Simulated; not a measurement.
# NbC: stress in a strained cell, part 2 of 2

NbC is deformed so: equal xx and yy strain of -3 %. What stress and forces result, by LAPW, PAW and all-electron datasets made for the crystal?

DFT PBE; a database cell (COD). «Crystal datasets» are all-electron PAW datasets made for this crystal.

## 5. All-electron PAW on datasets made for the crystal

input.yaml

```yaml
crystal:
  lattice:
    - [0.0, 2.134, 2.2]
    - [2.134, 0.0, 2.2]
    - [2.134, 2.134, 0.0]
  atoms:
    - { symbol: Nb, position: [0.0, 0.0, 0.0] }
    - { symbol: C, position: [0.5, 0.5, 0.5] }
kpoints:
  mp_grid: { grid: [14, 14, 14] }
scf:
  occupations: { method: fermi_dirac, width: 0.08 }
hamiltonian:
  xc: pbe
  pseudopotentials: { kind: all_electron, datasets: crystal }
output:
  forces: true
  stress: true
  eigenvalues: true
  efg: { contact_densities: true }
```

Started as:

```
> dft run input.yaml --threads 1 --pin off --max-ram 3072MiB --backend cpu --events-out ev --progress --plain --runs-dir out
```

What it wrote:

```text
hamiltonian.pseudopotentials.datasets: crystal makes datasets for this crystal and solves the spheres of its atoms anew in each pass: cutoff 360.0 eV, the density's 1440.0 eV; for an error of 0.50 meV an atom under PBE, 1.0 meV for the cell; an energy difference from a run of another recipe may be off by several times the error for the cell, under r2SCAN by more, where some 0.1 meV an atom stays at smaller errors; C in spheres of 0.937 Å, 4 of its electrons in bands; Nb in spheres of 1.191 Å, 13 of its electrons in bands
band count auto-derived: 15 (N_el = 17.0; filled up to band 9; 13 by the electrons, moments and atoms)
Nb: output.efg is read without spin–orbit coupling, which moves field gradients at and beside such atoms by some per cent and up to a factor of two; PAW files take it under magnetization.noncollinear and magnetization.spin_orbit
Engine: dft
Pseudopotentials: kind: all_electron
Pseudopotential: Nb, paw, valence charge 13, recommended cutoff 360 eV (normal), Koelling and Harmon's equation, gaussian nucleus
Pseudopotential: C, paw, valence charge 4, recommended cutoff 360 eV (normal), Koelling and Harmon's equation, gaussian nucleus
Functional definition: PBE
  parameter kappa = 0.804
  parameter beta = 0.06672455060314922
  exchange = pbe_x(kappa = kappa, mu = beta*pi^2/3)
  correlation = pbe_c(beta = beta)
Crystal: 2 atoms, lattice volume = 20.037 Å³
Basis set: ecut = 360 eV, 315 PW (Γ), exchange–correlation on 40×40×40 points (8 copies of the dense FFT grid, shifted against one another)
Bands: 15, of which v1, the nominal top of the filled ones, is band 9 counted from 1 (8 counted from 0)
Symmetry: 16 space group operations
Space group: I4/mmm (ITA 139), of the structure as read, at distance tolerance 2.7e-5 Å
k-points: 244 of 2744
Non-local potential: Nb, projectors of the file, l = 0: 2, l = 1: 2, l = 2: 1
Non-local potential: C, projectors of the file, l = 0: 1, l = 1: 1
PAW form: soft (Blöchl's): semilocal exchange-correlation on the pseudo side does not see the compensation charge
PAW one-centre angular grid: Nb, 590 points (default); XC on its mesh's 1841 points in the sphere
PAW one-centre angular grid: C, 110 points (default); XC on its mesh's 1947 points in the sphere
Initial density: superposition of atomic densities (neutral atoms: chi_scale 0, normalization atom)
Initial wavefunctions: pseudopotential atomic-orbital guess
Functional: x = pbe(κ = 0.804, μ = 0.2195149727645171), c = pbe(β = 0.06672455060314922)
iter 1 solved again at ethr=8.80e-2 eV; its pass at ethr=1.00e-1 eV (dr2=1.50e1 eV) is discarded
SCF iter   1: F=—  HF=-104986.867771 eV  |F-HF|=—  |Δ(HF+E_count)|=         —  Δρ=2.34e-1  dr2=1.44e1  ethr=8.80e-2  ⟨swp⟩=2.0  Hψ=20041  notcnv=0
preconditioner: auto → none  [metal: Δε(μ)=0.005 eV  Ē_g=23.276 eV  σ=0.080 eV  W_gap=0.02  n_scr=8 (ndim 8)  ℏωp=32.1 eV  f_vac=0.000  D(μ)=0.64/eV (n_scr^D=0)  sad-step TF]
iter 2 solved again at ethr=7.95e-3 eV; its pass at ethr=8.48e-2 eV (dr2=1.35e0 eV) is discarded
SCF iter   2: F=—  HF=-104983.630652 eV  |F-HF|=—  |Δ(HF+E_count)|=    3.24e0  Δρ=7.19e-2  dr2=1.34e0  ethr=7.95e-3  ⟨swp⟩=2.2  Hψ=14703  notcnv=0  defer=14
SCF iter   3: F=—  HF=-104983.361503 eV  |F-HF|=—  |Δ(HF+E_count)|=   2.69e-1  Δρ=4.18e-2  dr2=3.09e-1  ethr=7.89e-3  ⟨swp⟩=3.2  Hψ=9366  notcnv=0  defer=15
SCF iter   4: F=—  HF=-104983.329366 eV  |F-HF|=—  |Δ(HF+E_count)|=   3.21e-2  Δρ=1.22e-2  dr2=1.76e-2  ethr=1.82e-3  ⟨swp⟩=2.2  Hψ=7386  notcnv=0  defer=23
SCF iter   5: F=—  HF=-104983.325869 eV  |F-HF|=—  |Δ(HF+E_count)|=   3.50e-3  Δρ=3.34e-3  dr2=1.74e-3  ethr=1.04e-4  ⟨swp⟩=2.8  Hψ=9423  notcnv=0  defer=14
SCF iter   6: F=—  HF=-104983.326532 eV  |F-HF|=—  |Δ(HF+E_count)|=   6.63e-4  Δρ=7.63e-4  dr2=5.49e-5  ethr=1.02e-5  ⟨swp⟩=2.7  Hψ=6108  notcnv=0  defer=2
SCF iter   7: F=—  HF=-104983.326531 eV  |F-HF|=—  |Δ(HF+E_count)|=   1.39e-6  Δρ=1.75e-4  dr2=2.56e-6  ethr=3.23e-7  ⟨swp⟩=2.3  Hψ=8870  notcnv=0  defer=5
SCF iter   8: F=-104983.326531 eV  HF=-104983.326531 eV  |F-HF|=1.86e-8  |Δ(HF+E_count)|=   4.63e-7  Δρ=1.56e-5  dr2=3.56e-8  ethr=1.51e-8  ⟨swp⟩=2.7  Hψ=6136  notcnv=0  defer=1
SCF 1 converged in 8 iterations: F = -104983.326533 eV  dr2 = 3.56e-8
  Residual-converged pass: ⟨swp⟩=3.7  Hψ=8114  notcnv=0  max |occ|·‖R‖ = 5.2e-6 eV (tolerance 5.3e-6 eV)  dr2=3.48e-8  dr2_onsite=1.82e-8  max |Δocc| = 5.8e-8
SCF converged after 8 iterations
Free energy (F): -104983.326533 eV
Harris-Foulkes:  -104983.326533 eV  (|F-HF|=1.86e-8)
Internal energy: -104983.313695 eV  (E = F + TS)
E sigma→0 (E₀):  -104983.320114 eV
Entropy (-TS):   -0.012838 eV (-6.419 meV/atom)
Past the cutoff: the bands carry plane waves up to 1.75 times it, of which those up to 1.5 times it add -0.000396 eV an atom, each by itself; the spheres take 0.000138 eV an atom off the energy for waves past 1.75 times it
By the cutoff:   a pressure is off by up to 0.007 GPa (1.2 times the spheres' own share and the shells' term, over an atom's volume, and 0.004 GPa: a bound that held against runs at twice the plane waves)
Past the cutoffs: a stress includes 0.0020 GPa for waves and charges beyond them, in addition to the slope of what the spheres take
In the spheres:  the bands' charges fall short by 7.3e-7 e at most (sound up to 1e-3)
Fermi energy:    23.218347 eV
--- Per-component energies (eV) ---
  The terms above E_closure are by the made datasets' own strengths, without shells solved beside the bands.
--- Forces (eV/Å), atoms counted from 1 ---
  atom   1  Nb    -0.00000000     0.00000000     0.00000000
  atom   2  C      0.00000000     0.00000000     0.00000000
  max |Σ_I F_I| component: 2.37e-30 eV/Å
--- Stress (GPa, compression-positive) ---
       54.955195       0.000000       0.000000
        0.000000      54.955195       0.000000
        0.000000       0.000000      28.966402
  P = ⅓ Tr σ = 46.2923 GPa (462.923 kbar)
--- PAW observables at the nuclei: V_zz in 10²¹ V/m², potentials from the cell's mean, atoms counted from 1 ---
  atom   1  Nb V_zz =    +6.361143   η = 0.0000   by run symmetry: allowed
            electrostatic potential = -6147.513479 V   contact ρ = 540972.447145 e/Å³
  atom   2  C  V_zz =    +0.481316   η = 0.0000   by run symmetry: allowed
            electrostatic potential = -429.435551 V   contact ρ = 869.623408 e/Å³
--- Band table (eV; the first three rows and the last of 244) ---
  k-point 0: bands = ["-32.3646", "-7.9832", "-7.9820", "-7.9820", "9.2006", "21.4244", "21.8028", "21.8028", "22.7036", "22.9332", "22.9332", "23.4019", "23.8254", "32.1970"]
  k-point 1: bands = ["-32.3561", "-8.0493", "-7.9900", "-7.9862", "9.3540", "21.0073", "21.2682", "21.5326", "22.1685", "22.2897", "23.2447", "24.6240", "25.0312", "32.4267"]
  k-point 2: bands = ["-32.3322", "-8.2332", "-8.0101", "-7.9982", "9.7921", "19.9023", "20.2433", "20.4457", "22.4077", "22.5248", "23.7343", "26.2675", "26.7393", "32.9836"]
  k-point 243: bands = ["-32.1467", "-9.0476", "-8.3616", "-8.3616", "10.3781", "18.4021", "19.1178", "22.0109", "22.0109", "25.5367", "27.0248", "27.0248", "30.7299", "34.9959"]
```

Wall time 20 s (1 thread of Intel Xeon Platinum 8375C at 2.90GHz (Ice Lake), shared host); peak memory 0.63 GiB.

This run gives: pressure 46.29 GPa; no gap; Vzz Nb1 6.36 (η = 0.00), C2 0.48 (η = 0.00) (10²¹ V/m²).

## 6. Stress and forces compared

Stress (GPa, compression positive):

```tsv
method	xx	yy	zz	yz	xz	xy
LAPW	54.95	54.95	28.96	0.00	0.00	0.00
PAW	55.00	55.00	29.00	0.00	0.00	0.00
crystal datasets	54.96	54.96	28.97	0.00	0.00	0.00
```

```
          method  pressure (GPa)  Vzz Nb1 (10²¹ V/m²)  Vzz C2 (10²¹ V/m²)  SCF cycles, all passes
            LAPW           46.29                    –                   –                      10
             PAW           46.33                 6.21                0.48                       6
crystal datasets           46.29                 6.36                0.48                       8
```

## 7. Results

What follows sums up all 2 parts.

| quantity | value |
| --- | --- |
| pressure | LAPW 46.29, PAW 46.33, crystal datasets 46.29 GPa |
| largest shear or deviatoric stress (LAPW) | 17.33 GPa |

What this shows: The largest part of the stress beyond the pressure is 17.33 GPa in size, in the zz component; the atoms are carried along and not relaxed. No run of the undeformed cell stands beside it, so the pressure holds what the given cell had before the change. PAW: stress within 0.05 GPa of LAPW. Crystal datasets: stress within 0.01 GPa of LAPW.
